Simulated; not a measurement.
# Ge₂H₄ (singlet): wave-function methods side by side at distance Ge1–Ge2 = 7.797 Å, cc-pVDZ, part 2 of 2

Gaussian basis; cc-pVDZ, core rule «outside noble gas», up to 28 orbitals frozen.

### Step 9. CASSCF and MRCISD+Q, 2 electrons in 2 orbitals

The input, in.yaml:

```yaml
crystal:
  periodic: [false, false, false]
  atoms:
    - {symbol: Ge, position_ang: [-0.166945, 0.000000, 3.894924]}
    - {symbol: Ge, position_ang: [0.166945, 0.000000, -3.894924]}
    - {symbol: H, position_ang: [0.357174, -1.257455, 4.611697]}
    - {symbol: H, position_ang: [0.357174, 1.257455, 4.611697]}
    - {symbol: H, position_ang: [-0.357174, -1.257455, -4.611697]}
    - {symbol: H, position_ang: [-0.357174, 1.257455, -4.611697]}
basis:
  gaussian: {orbitals: cc-pVDZ}
correlation: {method: fic_mrcisd_q, electrons: outside_noble_gas, active_space: {window: {electrons: 2, orbitals: 2}}}
```

Started as:

```console
dft run in.yaml --threads 1 --pin off --events-out ev --progress --plain --max-ram 2393MiB
```

Output:

```text
Functional definition: HF
  name "HF"
  cite "Fock, Z. Phys. 61, 126 (1930) doi:10.1007/BF01340294"
  parent pbe
  exchange = exact_x
  correlation = 0
826 factors; integrals over basis functions are off by at most 1.1e-3 eV
mean field evaluation 1: about -113004.8619 eV, gradient 9.6e0 eV
mean field evaluation 2: about -113004.8656 eV, gradient 9.6e0 eV
mean field evaluation 4: about -113005.3933 eV, gradient 5.9e-1 eV
mean field evaluation 8: about -113005.3957 eV, gradient 1.3e-6 eV
mean field evaluation 16: about -113004.1927 eV, gradient 1.1e1 eV
mean field -113005.39573497 eV, -4152.8716954519 hartree, gradient 1.4e-6 eV, S^2 0.000000; 2 other end points of the search recorded, 0 dependent functions left out; unrestricted orbitals would lower it
reference -113005.39573497 eV, -4152.8716954519 hartree; 34, 34 occupied and 40, 40 virtual orbitals, 826 factors
state -113005.87891632 eV, -4152.8894520387 hartree
contracted CI cycle   1: correlation 0.00000000 eV, 0.0000000000 hartree, residual 1.63e1 eV
contracted CI cycle   2: correlation -4.83977858 eV, -0.1778585825 hartree, residual 2.37e0 eV
contracted CI cycle   3: correlation -4.96493671 eV, -0.1824580586 hartree, residual 6.74e-1 eV
contracted CI cycle   4: correlation -4.97563397 eV, -0.1828511758 hartree, residual 2.04e-1 eV
contracted CI cycle   5: correlation -4.97658416 eV, -0.1828860947 hartree, residual 6.01e-2 eV
contracted CI cycle   6: correlation -4.97666494 eV, -0.1828890633 hartree, residual 1.99e-2 eV
contracted CI cycle   7: correlation -4.97667482 eV, -0.1828894264 hartree, residual 6.84e-3 eV
contracted CI cycle   8: correlation -4.97667601 eV, -0.1828894700 hartree, residual 2.40e-3 eV
contracted CI cycle   9: correlation -4.97667616 eV, -0.1828894755 hartree, residual 9.27e-4 eV
state -113005.87891632 eV, -4152.8894520387 hartree; corrected -113011.44294307 eV, -4153.0939262505 hartree
Total energy: -113011.44294307 eV, -4153.0939262505 hartree
```

Run time: 9.5 s. Hardware: 1 thread of Arm Neoverse V1, shared host.

From the report: 4 determinants; active occupations 1.92, 0.08.

### Step 10. CASSCF and NEVPT2, 2 electrons in 2 orbitals

Edit in.yaml of step 9 so:

```diff
@@ -11,2 +11,2 @@
   gaussian: {orbitals: cc-pVDZ}
-correlation: {method: fic_mrcisd_q, electrons: outside_noble_gas, active_space: {window: {electrons: 2, orbitals: 2}}}
+correlation: {method: sc_nevpt2, electrons: outside_noble_gas, active_space: {window: {electrons: 2, orbitals: 2}}}
```

Same command.

Output:

```text
Functional definition: HF
  name "HF"
  cite "Fock, Z. Phys. 61, 126 (1930) doi:10.1007/BF01340294"
  parent pbe
  exchange = exact_x
  correlation = 0
826 factors; integrals over basis functions are off by at most 1.1e-3 eV
mean field evaluation 1: about -113004.8619 eV, gradient 9.6e0 eV
mean field evaluation 2: about -113004.8656 eV, gradient 9.6e0 eV
mean field evaluation 4: about -113005.3933 eV, gradient 5.9e-1 eV
mean field evaluation 8: about -113005.3957 eV, gradient 1.3e-6 eV
mean field evaluation 16: about -113004.1927 eV, gradient 1.1e1 eV
mean field -113005.39573497 eV, -4152.8716954519 hartree, gradient 1.4e-6 eV, S^2 0.000000; 2 other end points of the search recorded, 0 dependent functions left out; unrestricted orbitals would lower it
reference -113005.39573497 eV, -4152.8716954519 hartree; 34, 34 occupied and 40, 40 virtual orbitals, 826 factors
state -113005.87891632 eV, -4152.8894520387 hartree
state -113005.87891632 eV, -4152.8894520387 hartree; corrected -113009.99082923 eV, -4153.0405620513 hartree
Total energy: -113009.99082923 eV, -4153.0405620513 hartree
```

Wall time 9 s (1 thread of Arm Neoverse V1, shared host).

From the report: 4 determinants; active occupations 1.92, 0.08.

### Step 11. CASSCF and MRCISD+Q, 8 electrons in 8 orbitals

Edit in.yaml of step 10 so:

```diff
@@ -11,2 +11,2 @@
   gaussian: {orbitals: cc-pVDZ}
-correlation: {method: sc_nevpt2, electrons: outside_noble_gas, active_space: {window: {electrons: 2, orbitals: 2}}}
+correlation: {method: fic_mrcisd_q, electrons: outside_noble_gas, active_space: {window: {electrons: 8, orbitals: 8}}}
```

Same command.

Output:

```text
Functional definition: HF
  name "HF"
  cite "Fock, Z. Phys. 61, 126 (1930) doi:10.1007/BF01340294"
  parent pbe
  exchange = exact_x
  correlation = 0
826 factors; integrals over basis functions are off by at most 1.1e-3 eV
mean field evaluation 1: about -113004.8619 eV, gradient 9.6e0 eV
mean field evaluation 2: about -113004.8656 eV, gradient 9.6e0 eV
mean field evaluation 4: about -113005.3933 eV, gradient 5.9e-1 eV
mean field evaluation 8: about -113005.3957 eV, gradient 1.3e-6 eV
mean field evaluation 16: about -113004.1927 eV, gradient 1.1e1 eV
mean field -113005.39573497 eV, -4152.8716954519 hartree, gradient 1.4e-6 eV, S^2 0.000000; 2 other end points of the search recorded, 0 dependent functions left out; unrestricted orbitals would lower it
reference -113005.39573497 eV, -4152.8716954519 hartree; 34, 34 occupied and 40, 40 virtual orbitals, 826 factors
state -113007.18726497 eV, -4152.9375329649 hartree
contracted CI cycle   1: correlation 0.00000000 eV, 0.0000000000 hartree, residual 1.47e1 eV
contracted CI cycle   2: correlation -3.77257833 eV, -0.1386396964 hartree, residual 2.72e0 eV
contracted CI cycle   3: correlation -3.91722357 eV, -0.1439553112 hartree, residual 7.19e-1 eV
contracted CI cycle   4: correlation -3.92815428 eV, -0.1443570072 hartree, residual 2.19e-1 eV
contracted CI cycle   5: correlation -3.92920941 eV, -0.1443957826 hartree, residual 7.00e-2 eV
contracted CI cycle   6: correlation -3.92931909 eV, -0.1443998132 hartree, residual 2.36e-2 eV
contracted CI cycle   7: correlation -3.92933204 eV, -0.1444002891 hartree, residual 8.10e-3 eV
contracted CI cycle   8: correlation -3.92933371 eV, -0.1444003503 hartree, residual 3.22e-3 eV
contracted CI cycle   9: correlation -3.92933397 eV, -0.1444003599 hartree, residual 1.23e-3 eV
state -113007.18726497 eV, -4152.9375329649 hartree; corrected -113011.45583904 eV, -4153.0944001686 hartree
state -113006.96756997 eV, -4152.9294593226 hartree
contracted CI cycle   1: correlation 0.00000000 eV, 0.0000000000 hartree, residual 1.43e1 eV
contracted CI cycle   2: correlation -3.81538757 eV, -0.1402129072 hartree, residual 3.18e0 eV
contracted CI cycle   3: correlation -4.03045351 eV, -0.1481164344 hartree, residual 1.15e0 eV
contracted CI cycle   4: correlation -4.06286421 eV, -0.1493075059 hartree, residual 5.01e-1 eV
contracted CI cycle   5: correlation -4.06966700 eV, -0.1495575036 hartree, residual 2.57e-1 eV
contracted CI cycle   6: correlation -4.07149549 eV, -0.1496246995 hartree, residual 1.32e-1 eV
contracted CI cycle   7: correlation -4.07193434 eV, -0.1496408270 hartree, residual 6.73e-2 eV
contracted CI cycle   8: correlation -4.07203470 eV, -0.1496445151 hartree, residual 3.09e-2 eV
contracted CI cycle   9: correlation -4.07205253 eV, -0.1496451704 hartree, residual 1.13e-2 eV
contracted CI cycle  10: correlation -4.07205500 eV, -0.1496452612 hartree, residual 4.00e-3 eV
contracted CI cycle  11: correlation -4.07205532 eV, -0.1496452729 hartree, residual 1.45e-3 eV
contracted CI cycle  12: correlation -4.07205536 eV, -0.1496452745 hartree, residual 5.37e-4 eV
state -113006.96756997 eV, -4152.9294593226 hartree; corrected -113011.47633528 eV, -4153.0951533915 hartree
state -113006.96756997 eV, -4152.9294593226 hartree; corrected -113011.47633528 eV, -4153.0951533915 hartree
state -113007.05685338 eV, -4152.9327404275 hartree
contracted CI cycle   1: correlation 0.00000000 eV, 0.0000000000 hartree, residual 1.45e1 eV
contracted CI cycle   2: correlation -3.80289088 eV, -0.1397536623 hartree, residual 3.00e0 eV
contracted CI cycle   3: correlation -3.99073720 eV, -0.1466568870 hartree, residual 1.01e0 eV
contracted CI cycle   4: correlation -4.01413408 eV, -0.1475167066 hartree, residual 4.08e-1 eV
contracted CI cycle   5: correlation -4.01840100 eV, -0.1476735130 hartree, residual 2.02e-1 eV
contracted CI cycle   6: correlation -4.01953680 eV, -0.1477152529 hartree, residual 1.07e-1 eV
contracted CI cycle   7: correlation -4.01984330 eV, -0.1477265164 hartree, residual 5.68e-2 eV
contracted CI cycle   8: correlation -4.01991593 eV, -0.1477291857 hartree, residual 2.63e-2 eV
contracted CI cycle   9: correlation -4.01992952 eV, -0.1477296851 hartree, residual 9.83e-3 eV
contracted CI cycle  10: correlation -4.01993145 eV, -0.1477297561 hartree, residual 3.62e-3 eV
contracted CI cycle  11: correlation -4.01993171 eV, -0.1477297656 hartree, residual 1.31e-3 eV
state -113007.05685338 eV, -4152.9327404275 hartree; corrected -113011.47119924 eV, -4153.0949646457 hartree
state -113006.96756997 eV, -4152.9294593226 hartree; corrected -113011.47633528 eV, -4153.0951533915 hartree
state -113007.14613889 eV, -4152.9360216094 hartree
contracted CI cycle   1: correlation 0.00000000 eV, 0.0000000000 hartree, residual 1.47e1 eV
contracted CI cycle   2: correlation -3.79040003 eV, -0.1392946318 hartree, residual 2.82e0 eV
contracted CI cycle   3: correlation -3.95102964 eV, -0.1451976612 hartree, residual 8.29e-1 eV
contracted CI cycle   4: correlation -3.96530416 eV, -0.1457222399 hartree, residual 2.66e-1 eV
contracted CI cycle   5: correlation -3.96671582 eV, -0.1457741176 hartree, residual 9.57e-2 eV
contracted CI cycle   6: correlation -3.96688904 eV, -0.1457804833 hartree, residual 3.37e-2 eV
contracted CI cycle   7: correlation -3.96690976 eV, -0.1457812449 hartree, residual 1.15e-2 eV
contracted CI cycle   8: correlation -3.96691224 eV, -0.1457813361 hartree, residual 3.74e-3 eV
contracted CI cycle   9: correlation -3.96691252 eV, -0.1457813464 hartree, residual 1.24e-3 eV
state -113007.14613889 eV, -4152.9360216094 hartree; corrected -113011.46531184 eV, -4153.0947482875 hartree
state -113006.96756997 eV, -4152.9294593226 hartree; corrected -113011.47633528 eV, -4153.0951533915 hartree
WARN: the results are in doubt because another end's mean lies 0.220 eV lower, and its corrected mean 0.020 eV higher
Total energy: -113011.47633528 eV, -4153.0951533915 hartree
In doubt: another end's mean lies 0.220 eV lower, and its corrected mean 0.020 eV higher
```

It took 50 s on 1 thread of Arm Neoverse V1, shared host; peak memory 0.38 GiB.

From the report: 1,252 determinants; active occupations 1.98, 1.98, 1.97, 1.97, 0.03, 0.03, 0.02, 0.02. The program marks this result as in doubt; its last lines say why.

### Step 12. CASSCF and NEVPT2, 8 electrons in 8 orbitals

Edit in.yaml of step 11 so:

```diff
@@ -11,2 +11,2 @@
   gaussian: {orbitals: cc-pVDZ}
-correlation: {method: fic_mrcisd_q, electrons: outside_noble_gas, active_space: {window: {electrons: 8, orbitals: 8}}}
+correlation: {method: sc_nevpt2, electrons: outside_noble_gas, active_space: {window: {electrons: 8, orbitals: 8}}}
```

Same command.

Output:

```text
Functional definition: HF
  name "HF"
  cite "Fock, Z. Phys. 61, 126 (1930) doi:10.1007/BF01340294"
  parent pbe
  exchange = exact_x
  correlation = 0
826 factors; integrals over basis functions are off by at most 1.1e-3 eV
mean field evaluation 1: about -113004.8619 eV, gradient 9.6e0 eV
mean field evaluation 2: about -113004.8656 eV, gradient 9.6e0 eV
mean field evaluation 4: about -113005.3933 eV, gradient 5.9e-1 eV
mean field evaluation 8: about -113005.3957 eV, gradient 1.3e-6 eV
mean field evaluation 16: about -113004.1927 eV, gradient 1.1e1 eV
mean field -113005.39573497 eV, -4152.8716954519 hartree, gradient 1.4e-6 eV, S^2 0.000000; 2 other end points of the search recorded, 0 dependent functions left out; unrestricted orbitals would lower it
reference -113005.39573497 eV, -4152.8716954519 hartree; 34, 34 occupied and 40, 40 virtual orbitals, 826 factors
state -113007.18726497 eV, -4152.9375329649 hartree
state -113007.18726497 eV, -4152.9375329649 hartree; corrected -113010.23608628 eV, -4153.0495750814 hartree
state -113006.96756997 eV, -4152.9294593226 hartree
state -113006.96756997 eV, -4152.9294593226 hartree; corrected -113009.99404934 eV, -4153.0406803880 hartree
state -113007.18726497 eV, -4152.9375329649 hartree; corrected -113010.23608628 eV, -4153.0495750814 hartree
state -113007.05685338 eV, -4152.9327404275 hartree
state -113007.05685338 eV, -4152.9327404275 hartree; corrected -113010.07936627 eV, -4153.0438157274 hartree
state -113007.18726497 eV, -4152.9375329649 hartree; corrected -113010.23608628 eV, -4153.0495750814 hartree
state -113007.14613889 eV, -4152.9360216094 hartree
state -113007.14613889 eV, -4152.9360216094 hartree; corrected -113010.16476220 eV, -4153.0469539698 hartree
state -113007.18726497 eV, -4152.9375329649 hartree; corrected -113010.23608628 eV, -4153.0495750814 hartree
2 active orbitals were swapped for others, from the solution at -113006.96755374 eV, -4152.9294587262 hartree to that at -113007.05645152 eV, -4152.9327256593 hartree; typed "places" are swapped only where nearly empty or full, and so, without "given_window_search", are "orbital_numbers", "shells" and a window whose orbitals a file names under [Active]
2 active orbitals were swapped for others, from the solution at -113007.05645152 eV, -4152.9327256593 hartree to that at -113007.18651223 eV, -4152.9375053025 hartree; typed "places" are swapped only where nearly empty or full, and so, without "given_window_search", are "orbital_numbers", "shells" and a window whose orbitals a file names under [Active]
Total energy: -113010.23608628 eV, -4153.0495750814 hartree
```

Run time: 40 s. Hardware: 1 thread of Arm Neoverse V1, shared host.

From the report: 2,500 determinants; active occupations 1.98, 1.97, 1.92, 1.92, 0.08, 0.07, 0.03, 0.02.

### Step 13. The ladder

The yardstick is RCCSDT(Q), where the cluster series has nearly closed. Rows without a time come out of other runs: HF, MP2 and CCSD of CCSD(T), CCSDT of CCSDT(Q), CASSCF and MRCISD of the multireference runs. The times of RCCSD(T), UCCSD(T) include forces.

Differences are taken before rounding.

```tsv
method	energy from the lowest RHF (meV)	from RCCSDT(Q) (meV)	time
RHF	0.0	+6072.0	
RMP2	-4507.3	+1564.7	
UMP2	-4414.2	+1657.8	
CISD	-5328.5	+743.5	3.3 s
RCCSD	-5932.5	+139.5	
UCCSD	-5918.7	+153.3	
RCCSD(T)	-6039.3	+32.7	6 s
UCCSD(T)	-6027.9	+44.0	33 s
BCCD(T)	-6039.3	+32.7	3.6 s
RCCSDT	-6067.7	+4.3	
UCCSDT	-6063.9	+8.1	
RCCSDT(Q)	-6072.0	0	20 s
UCCSDT(Q)	-6068.6	+3.4	84 s
CASSCF pair	-483.2	+5588.8	
NEVPT2 pair	-4595.1	+1476.9	9 s
MRCISD pair	-5459.9	+612.1	
MRCISD+Q pair	-6047.2	+24.8	9.5 s
CASSCF frontier	-1791.5	+4280.5	
NEVPT2 frontier	-4840.4	+1231.6	40 s
```

Among the levels timed on like hardware and quicker than the yardstick, those that no quicker one beats, quickest first: CISD (3.3 s, +743.5 meV); BCCD(T) (3.6 s, +32.7 meV); MRCISD+Q pair (9.5 s, +24.8 meV).

Not comparable, so not listed: CASSCF and MRCISD+Q, 8 electrons in 8 orbitals (they don't share determinant, frozen orbitals or solution with the rows shown, or repeat one).

Left out of the table: UHF (another determinant or state than the rows shown).

The program flags UCCSD(T) as in doubt (see the logs), so those rows may rest on another solution; read them beside their warnings.

### Step 14. Outcome

The summary covers parts 1 to 2.

| quantity | value |
| --- | --- |
| RCCSDT(Q) below the RHF energy | -6.0720 eV |
| RMP2 from RCCSDT(Q) | +1564.7 meV |
| UMP2 from RCCSDT(Q) | +1657.8 meV |
| RCCSD from RCCSDT(Q) | +139.5 meV |
| RCCSD(T) from RCCSDT(Q) | +32.7 meV |
| UCCSD(T) from RCCSDT(Q) | +44.0 meV |
| UCCSDT(Q) from RCCSDT(Q) | +3.4 meV |
| NEVPT2 pair from RCCSDT(Q) | +1476.9 meV |
| MRCISD+Q pair from RCCSDT(Q) | +24.8 meV |
| NEVPT2 frontier from RCCSDT(Q) | +1231.6 meV |
| levels within 1 kcal/mol (43 meV) | RCCSD(T), BCCD(T), RCCSDT, UCCSDT, UCCSDT(Q), MRCISD+Q pair |
| T1 diagnostic | 0.012 |

**Reading.** RCCSD(T) misses by +32.7 meV, 0.5 % of the correlation energy. Of the multireference levels listed MRCISD+Q pair comes nearest in total energy (+24.8 meV), which doesn't show that its space is the better one. Coupled cluster took another determinant than the lowest Hartree-Fock one. These misses are within one basis, not against nature.

MRCISD+Q pair reaches 24.8 meV from the reference in 9.5 s, where RCCSDT(Q) took 20 s; the quickest level in the cost chart, CISD, takes 3.3 s and misses by 743.5 meV.
